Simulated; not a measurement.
**CaWO4: the structure under pressure**

Aim: for CaWO4, follow the structure under pressure.

Computed with an electronic-structure code (DFT PBE, scalar-relativistic, plane waves, PAW, unless a step's input says otherwise).

## (1) The system as given

It takes space group I4_1/a (No. 88, tetragonal). Conventional cell: a = 5.245 Å, b = 5.245 Å, c = 11.381 Å, α = 90.00°, β = 90.00°, γ = 90.00°. Ca (site symmetry -4) has 8 O at 2.47 Å as nearest neighbours. Around W (site symmetry -4) lie 4 O at 1.76 Å. O (site symmetry 1) has 1 W at 1.76 Å and 2 Ca at 2.47 Å as nearest neighbours.

As a file:

```
Ca W O
1.0
    -2.62240    2.62240    5.69065
     2.62240   -2.62240    5.69065
     2.62240    2.62240   -5.69065
Ca W O
2 2 8
Direct
  0.75000 0.25000 0.50000
  0.00000 0.00000 0.00000
  0.25000 0.75000 0.50000
  0.50000 0.50000 0.00000
  0.09499 0.98566 0.41337
  0.73566 0.82229 0.39067
  0.57229 0.68162 0.58663
  0.43162 0.34499 0.60933
  0.65501 0.26434 0.08663
  0.01434 0.42771 0.10933
  0.17771 0.56838 0.91337
  0.31838 0.90501 0.89067
```

The structure rests on an entry of the Crystallography Open Database; cell or positions may have been set otherwise for this series.

## (2) Relaxing cell and atoms: CaWO4, no spin, 16 GPa

The input, input.yaml:

```yaml
crystal:
  lattice:
    - [-2.6223985, 2.6223985, 5.69065]
    - [2.6223985, -2.6223985, 5.69065]
    - [2.6223985, 2.6223985, -5.69065]
  atoms:
    - { symbol: Ca, position: [0.75, 0.25, 0.5] }
    - { symbol: Ca, position: [0.0, 0.0, 0.0] }
    - { symbol: W, position: [0.25, 0.75, 0.5] }
    - { symbol: W, position: [0.5, 0.5, 0.0] }
    - { symbol: O, position: [0.09499, 0.98566, 0.41337] }
    - { symbol: O, position: [0.73566, 0.82229, 0.39067] }
    - { symbol: O, position: [0.57229, 0.68162, 0.58663] }
    - { symbol: O, position: [0.43162, 0.34499, 0.60933] }
    - { symbol: O, position: [0.65501, 0.26434, 0.08663] }
    - { symbol: O, position: [0.01434, 0.42771, 0.10933] }
    - { symbol: O, position: [0.17771, 0.56838, 0.91337] }
    - { symbol: O, position: [0.31838, 0.90501, 0.89067] }
scf:
  occupations: { method: fixed }
output:
  forces: true
  stress: true
  eigenvalues: true
  write_density: true
  write_potential: true
  elf: true
  volumetric_format: npy
kpoints:
  mp_grid: { grid: [6, 6, 6] }
hamiltonian:
  xc: pbe
relax:
  f_tol: 0.005
  max_steps: 60
  cell: { stress_tol: 0.03, p_target: 16.0 }
```

Run with:

```console
$ dft run input.yaml --threads 8 --pin off --max-ram 16384MiB --backend cpu --events-out ev --progress --plain --runs-dir out
```

Log:

```text
Warning: RAYON_NUM_THREADS=8 ignored (pool sized by the plan → 8); use --threads N
Engine: dft, x86_64-unknown-linux-gnu
Pseudopotentials: kind: paw
Pseudopotential: Ca, paw, valence charge 10, recommended cutoff 420 eV (normal), Ca.paw
Pseudopotential: W, paw, valence charge 14, recommended cutoff 420 eV (normal), W.paw
Pseudopotential: O, paw, valence charge 6, recommended cutoff 420 eV (normal), O.paw
Functional definition: PBE
  parameter kappa = 0.804
  parameter beta = 0.06672455060314922
  exchange = pbe_x(kappa = kappa, mu = beta*pi^2/3)
  correlation = pbe_c(beta = beta)
Crystal: 12 atoms, lattice volume = 156.538 Å³
Basis set: ecut = 420 eV, 3067 PW (Γ), exchange–correlation on 96×96×96 points (8 copies of the dense FFT grid, shifted against one another)
Bands: 60, of which v1, the nominal top of the filled ones, is band 48 counted from 1 (47 counted from 0)
Symmetry: 8 space group operations
Space group: I41/a (ITA 88), of the structure as read, at distance tolerance 5.4e-5 Å
k-points: 36 of 216
Non-local potential: Ca, projectors of the file, l = 0: 3, l = 1: 2, l = 2: 2
Non-local potential: W, projectors of the file, l = 0: 3, l = 1: 2, l = 2: 2, l = 3: 1
Non-local potential: O, projectors of the file, l = 0: 2, l = 1: 2, l = 2: 1
PAW form: soft (Blöchl's): semilocal exchange-correlation on the pseudo side does not see the compensation charge
PAW one-centre angular grid: Ca, 110 points (default); XC on 64 Gauss nodes
PAW one-centre angular grid: W, 590 points (default); XC on 64 Gauss nodes
PAW one-centre angular grid: O, 110 points (default); XC on 64 Gauss nodes
Initial density: superposition of atomic densities (neutral atoms: chi_scale 0, normalization atom), corrected by the library's trained network
Initial wavefunctions: pseudopotential atomic-orbital guess
Functional: x = pbe(κ = 0.804, μ = 0.2195149727645171), c = pbe(β = 0.06672455060314922)
SCF iter   1: F=—  HF=-28954.741550 eV  |F-HF|=—  |Δ(HF+E_count)|=         —  Δρ=1.23e-3  dr2=8.87e-4  ethr=1.77e-3  ⟨swp⟩=5.1  Hψ=7890  notcnv=0  defer=347
preconditioner: auto → Resta (q_TF=auto, 2.515 Å⁻¹)  ε∞=4.3  [insulator: Δε(μ)=4.441 eV  Ē_g=14.273 eV  n_scr=36 (ndim 8)  ℏωp=25.9 eV  f_vac=0.041  ε∞_Penn≈4.3]
SCF iter   2: F=—  HF=-28954.742679 eV  |F-HF|=—  |Δ(HF+E_count)|=   1.13e-3  Δρ=6.77e-4  dr2=2.25e-4  ethr=9.24e-7  ⟨swp⟩=2.4  Hψ=4315  notcnv=0  defer=360
SCF iter   3: F=—  HF=-28954.743300 eV  |F-HF|=—  |Δ(HF+E_count)|=   6.21e-4  Δρ=2.89e-4  dr2=7.52e-5  ethr=2.35e-7  ⟨swp⟩=2.0  Hψ=2965  notcnv=0  defer=356
SCF iter   4: F=—  HF=-28954.743307 eV  |F-HF|=—  |Δ(HF+E_count)|=   6.47e-6  Δρ=5.55e-5  dr2=2.57e-6  ethr=7.83e-8  ⟨swp⟩=2.1  Hψ=2936  notcnv=0  defer=312
SCF iter   5: F=—  HF=-28954.743310 eV  |F-HF|=—  |Δ(HF+E_count)|=   3.20e-6  Δρ=1.71e-5  dr2=2.70e-7  ethr=2.67e-9  ⟨swp⟩=2.0  Hψ=3239  notcnv=0  defer=313
SCF iter   6: F=-28954.743310 eV  HF=-28954.743310 eV  |F-HF|=3.35e-8  |Δ(HF+E_count)|=   8.80e-8  Δρ=5.17e-6  dr2=3.27e-8  ethr=1.04e-10  ⟨swp⟩=20.2  Hψ=19064  notcnv=0
SCF 1 converged in 6 iterations: F = -28954.743310 eV  dr2 = 3.27e-8
relax step   1: F+E_penalty+E_count = -28954.74331023 eV  Δ(F+E_penalty+E_count) = +0.000e0 eV  max|allowed force component| = 1.317e0 eV/Å  Δτ_max = 0.0000 Å  P = +10.269 GPa  Ω = 156.538 Å³  (6 SCF iters, dr2 threshold 1.00e-7 eV, accepted)
[... from here on, the SCF cycles and remarks between the steps are left out ...]
relax step   2: F+E_penalty+E_count = -28953.59959608 eV  Δ(F+E_penalty+E_count) = +1.144e0 eV  max|allowed force component| = 2.441e-1 eV/Å  Δτ_max = 0.1032 Å  P = +23.008 GPa  Ω = 135.706 Å³  energy of the carried Pulay correction = +8.347e-2 eV  (7 SCF iters, dr2 threshold 1.20e-6 eV, accepted)
relax step   3: F+E_penalty+E_count = -28954.26977512 eV  Δ(F+E_penalty+E_count) = -6.702e-1 eV  max|allowed force component| = 3.414e-2 eV/Å  Δτ_max = 0.0609 Å  P = +14.452 GPa  Ω = 140.995 Å³  energy of the carried Pulay correction = +6.117e-2 eV  (7 SCF iters, dr2 threshold 1.20e-6 eV, accepted)
relax step   4: F+E_penalty+E_count = -28954.13631098 eV  Δ(F+E_penalty+E_count) = +1.335e-1 eV  max|allowed force component| = 4.967e-2 eV/Å  Δτ_max = 0.0151 Å  P = +16.147 GPa  Ω = 139.518 Å³  energy of the carried Pulay correction = +6.732e-2 eV  (6 SCF iters, dr2 threshold 1.20e-6 eV, accepted)
relax step   5: F+E_penalty+E_count = -28954.12871007 eV  Δ(F+E_penalty+E_count) = +7.601e-3 eV  max|allowed force component| = 3.833e-3 eV/Å  Δτ_max = 0.0022 Å  P = +16.030 GPa  Ω = 139.435 Å³  energy of the carried Pulay correction = +6.767e-2 eV  (5 SCF iters, dr2 threshold 1.54e-7 eV, accepted)
relax step   6: F+E_penalty+E_count = -28954.12860883 eV  Δ(F+E_penalty+E_count) = +1.012e-4 eV  max|allowed force component| = 6.476e-4 eV/Å  Δτ_max = 0.0005 Å  P = +15.999 GPa  Ω = 139.433 Å³  energy of the carried Pulay correction = +6.767e-2 eV  (5 SCF iters, dr2 threshold 2.46e-9 eV, accepted)
relax step   7: F+E_penalty+E_count = -28954.09154680 eV  Δ(F+E_penalty+E_count) = +3.706e-2 eV  max|allowed force component| = 1.191e-3 eV/Å  Δτ_max = 0.0000 Å  P = +15.482 GPa  Ω = 139.433 Å³  stress off target by 5.56e-1 GPa  SCF on the basis re-selected at this cell (its energy is not comparable with the rows above)  (7 SCF iters)
relax step   8: F+E_penalty+E_count = -28954.04571940 eV  Δ(F+E_penalty+E_count) = +4.583e-2 eV  max|allowed force component| = 4.315e-4 eV/Å  Δτ_max = 0.0032 Å  P = +15.983 GPa  Ω = 138.945 Å³  energy of the carried Pulay correction = +2.074e-3 eV  (5 SCF iters, dr2 threshold 7.72e-7 eV, accepted)
relax step   9: F+E_penalty+E_count = -28954.04366868 eV  Δ(F+E_penalty+E_count) = +2.051e-3 eV  max|allowed force component| = 5.042e-4 eV/Å  Δτ_max = 0.0000 Å  P = +15.966 GPa  Ω = 138.945 Å³  stress off target by 4.16e-2 GPa  SCF on the basis re-selected at this cell (its energy is not comparable with the rows above)  (6 SCF iters)
relax step  10: F+E_penalty+E_count = -28954.04032195 eV  Δ(F+E_penalty+E_count) = +3.347e-3 eV  max|allowed force component| = 1.163e-4 eV/Å  Δτ_max = 0.0004 Å  P = +15.999 GPa  Ω = 138.910 Å³  energy of the carried Pulay correction = +1.501e-4 eV  (6 SCF iters, dr2 threshold 4.33e-9 eV, accepted)
relax step  11: F+E_penalty+E_count = -28954.04022259 eV  Δ(F+E_penalty+E_count) = +9.935e-5 eV  max|allowed force component| = 1.148e-4 eV/Å  Δτ_max = 0.0000 Å  P = +15.998 GPa  Ω = 138.910 Å³  stress off target by 1.95e-3 GPa  SCF on the basis re-selected at this cell (its energy is not comparable with the rows above)  (4 SCF iters)
basis re-selected at this cell: Δ(F+E_penalty+E_count) = +9.935e-5 eV, ΔP = -0.001 GPa vs the last step (what re-selecting the basis moved, of the pressure what is left beyond the Pulay correction that the steps carried, after the strain that the cell walked since its last selection, with what the two solves' SCF thresholds leave and, on support functions, any second-order correction that the steps lacked; it is no measure of the basis error at this ecutwfc). This SCF's stress stands 1.95e-3 GPa from its target on what of the cell is left free (relax.cell.stress_tol is 3.00e-2 GPa) and its largest allowed force component is 1.15e-4 eV/Å (relax.f_tol is 5.00e-3 eV/Å): within both
SCF converged after 4 iterations
Free energy (F): -28954.040223 eV
Harris-Foulkes:  -28954.040223 eV  (|F-HF|=1.09e-11)
Internal energy: -28954.040223 eV  (E = F + TS)
E sigma→0 (E₀):  -28954.040223 eV
Fermi energy:    9.016712 eV
--- Per-component energies (eV) ---
  E_band       = -637.865178
  E_kinetic    = 2871.689589
  E_local      = -5833.054334  (includes V_loc(G=0)·N_el)
  E_nonlocal   = 511.687228
  E_hartree    = 2027.505547
  E_xc         = -1402.920669
  E_vxc        = -1578.480984  (∫ρ·V_xc dr)
  E_paw        = -20106.932744  (= ΣΔE_a)
  E_vpaw       = -664.737408  (= ΣTr[D̂ρ^β])
  E_aug_tail   = 0.019719  (compensation charges beyond the density's cutoff)
  E_ewald      = -7022.034559
  E_smearing   = -0.000000  (= −TS)
  E_closure    = -0.000000  (closes the sum)
  Σ components = -28954.040223   (vs F -28954.040223, Δ=0.00e0)
--- Forces (eV/Å), atoms counted from 1 ---
  atom   1  Ca     0.00000000     0.00000000     0.00000000
  atom   2  Ca     0.00000000     0.00000000     0.00000000
  atom   3  W      0.00000000     0.00000000     0.00000000
  atom   4  W      0.00000000     0.00000000     0.00000000
  atom   5  O     -0.00000226     0.00011137    -0.00011476
  atom   6  O     -0.00011137    -0.00000226    -0.00011476
  atom   7  O      0.00000226    -0.00011137    -0.00011476
  atom   8  O      0.00011137     0.00000226    -0.00011476
  atom   9  O      0.00000226    -0.00011137     0.00011476
  atom  10  O      0.00011137     0.00000226     0.00011476
  atom  11  O     -0.00000226     0.00011137     0.00011476
  atom  12  O     -0.00011137    -0.00000226     0.00011476
  max |Σ_I F_I| component: 5.64e-18 eV/Å
--- Stress (GPa, compression-positive) ---
       15.998051       0.000000      -0.000000
       -0.000000      15.998051       0.000000
        0.000000       0.000000      15.999045
  P = ⅓ Tr σ = 15.9984 GPa (159.984 kbar)
--- Band table (eV; the first three rows and the last of 36) ---
  k-point 0: bands = ["-64.6872", "-64.6854", "-29.1511", "-29.1396", "-29.1396", "-29.1257", "-29.1257", "-29.0987", "-27.8746", "-27.8414", "-9.6994", "-9.3547", "-9.3547", "-9.3405", "-9.3405", "-8.9816", "-8.7970", "-7.3435", "-7.2115", "-6.9610", "-6.9610", "-6.9224", "-6.9224", "-6.8232", "3.8755", "4.1426", "4.2739", "4.2739", "4.4649", "4.7325", "5.0739", "5.3904", "5.9296", "5.9296", "6.1636", "6.4891", "6.7706", "6.7706", "7.4167", "7.5490", "7.5490", "7.7784", "7.7784", "7.8332", "8.4808", "8.6374", "9.0052", "9.0052", "13.0526", "13.4533", "13.6366", "13.7868", "15.5426", "15.5426", "15.6225", "15.6225", "15.6750", "15.7302", "16.5607", "16.9839"]
[... 3 lines left out ...]
--- Relaxed structure (8 steps of the walk, 8 accepted, 3 SCFs on fresh bases) ---
  F+E_penalty+E_count = -28954.04022259 eV   max|allowed force component| = 1.148e-4 eV/Å   (the final SCF, on the basis selected at the relaxed cell)
  cell:  # Å, volume = 138.9104 Å³
    - [-2.538481393797022, 2.538481393797022, 5.389229964662301]
    - [2.538481393797022, -2.538481393797022, 5.389229964662301]
    - [2.538481393797022, 2.538481393797022, -5.389229964662301]
  atoms:
    - { symbol: Ca, position: [0.75, 0.25, 0.5] }
    - { symbol: Ca, position: [-1.4165894289695963e-19, 3.70673506649747e-20, -2.2825285683811635e-20] }
    - { symbol: W, position: [0.25, 0.75, 0.5] }
    - { symbol: W, position: [0.5, 0.5, -2.2825285683812935e-20] }
    - { symbol: O, position: [0.09945868157641591, 1.0114180944829576, 0.42928814616374356] }
    - { symbol: O, position: [0.7614180944829578, 0.8321299483192142, 0.4119594129065418] }
    - { symbol: O, position: [0.5821299483192142, 0.6701705354126724, 0.5707118538362563] }
    - { symbol: O, position: [0.42017053541267224, 0.3494586815764159, 0.5880405870934582] }
    - { symbol: O, position: [0.650541318423584, 0.23858190551704225, 0.07071185383625636] }
    - { symbol: O, position: [-0.011418094482957775, 0.41787005168078584, 0.08804058709345813] }
    - { symbol: O, position: [0.16787005168078584, 0.5798294645873275, 0.9292881461637434] }
    - { symbol: O, position: [0.32982946458732765, 0.900541318423584, 0.9119594129065418] }
```

It took 19 s on 8 threads of Intel Xeon 6975P-C (Granite Rapids), shared host; peak memory 0.94 GiB.

Step by step:

```
step  E - E(step 1) (eV/cell)  largest force component (eV/Å)  pressure (GPa)  volume (Å³)
   1                   0.0000                          1.3175           10.27       156.54
   2                   1.1437                          0.2441           23.01       135.71
   3                   0.4735                          0.0341           14.45       140.99
   4                   0.6070                          0.0497           16.15       139.52
   5                   0.6146                          0.0038           16.03       139.43
   6                   0.6147                          0.0006           16.00       139.43
   7                   0.6518                          0.0012           15.48       139.43
   8                   0.6976                          0.0004           15.98       138.95
   9                   0.6996                          0.0005           15.97       138.95
  10                   0.7030                          0.0001           16.00       138.91
  11                   0.7031                          0.0001           16.00       138.91
```

Step 1 is the start. Steps 7, 9, 11 each repeat the geometry before them on a plane-wave basis chosen anew, so the energy can jump there without any move.

Lengths and angles in the start's conventional setting:

«Before» is this run's own start.

|  | before | after | change |
| --- | --- | --- | --- |
| a (Å) | 5.245 | 5.077 | -3.2 % |
| b (Å) | 5.245 | 5.077 | -3.2 % |
| c (Å) | 11.381 | 10.778 | -5.3 % |
| volume (Å³/atom) | 13.04 | 11.58 | -11.3 % |
| shortest distance (Å) | 1.763 | 1.791 | +1.6 % |
| space group (0.01 Å) | I4_1/a | I4_1/a | same |

The run keeps the 8 symmetry operations of the start, so it could not have lowered the symmetry.

The maps below are laid out on this run's own conventional cell (a, b, c = 5.077, 5.077, 10.778 Å).

Density in a lattice plane of the grid's cell (edges 5.08 and 10.78 Å, at 0.000 of the third edge), which holds Ca and W.

Values in e/Å³, 12 rows by 6 columns:
```
0.72 0.14 0.08 0.05 0.08 0.14
0.05 0.08 0.13 0.62 0.13 0.08
0.02 0.04 0.90 6.83 0.90 0.04
0.05 0.12 0.18 0.62 0.18 0.12
1.06 0.60 0.31 0.05 0.31 0.60
3.60 1.40 0.10 0.02 0.10 1.39
1.06 0.30 0.10 0.05 0.10 0.30
0.05 0.10 0.29 0.93 0.29 0.10
0.02 0.10 1.36 3.90 1.36 0.10
0.05 0.32 0.60 0.93 0.60 0.32
0.72 0.19 0.12 0.05 0.12 0.19
6.92 0.93 0.04 0.02 0.04 0.93
```
Columns run along the first of these edges and rows up along the second, over one cell in 6 and 12 even steps from the bottom left corner. Atoms in the plane (fractional): Ca at (0.50, 0.75), Ca at (0.00, 0.00), W at (0.50, 0.25), W at (0.00, 0.50).

ELF in the same plane.

Ten even steps from '0' (0.00) to '9' (0.86):
```
993000000039
210000000001
000000200000
000049994000
000079897000
000039993000
013310201331
125761016752
763651015636
074110001147
772100000127
111100000111
000111111100
000127872100
001147074110
015636873551
016762126761
211331013311
993000000039
897000000079
```
Columns run along the first of these edges and rows up along the second, over one cell in 12 and 20 even steps from the bottom left corner. Atoms in the plane (fractional): Ca at (0.50, 0.75), Ca at (0.00, 0.00), W at (0.50, 0.25), W at (0.00, 0.50).

Both are smooth fields of the valence electrons: close to the nuclei they are not physical.

The highest ELF values outside the cores: 0.86 in the shell around O, 0.6 Å from O; 0.85 beside O, off the lines to its neighbours, 0.5 Å from O.

[end of part 1 of 3]
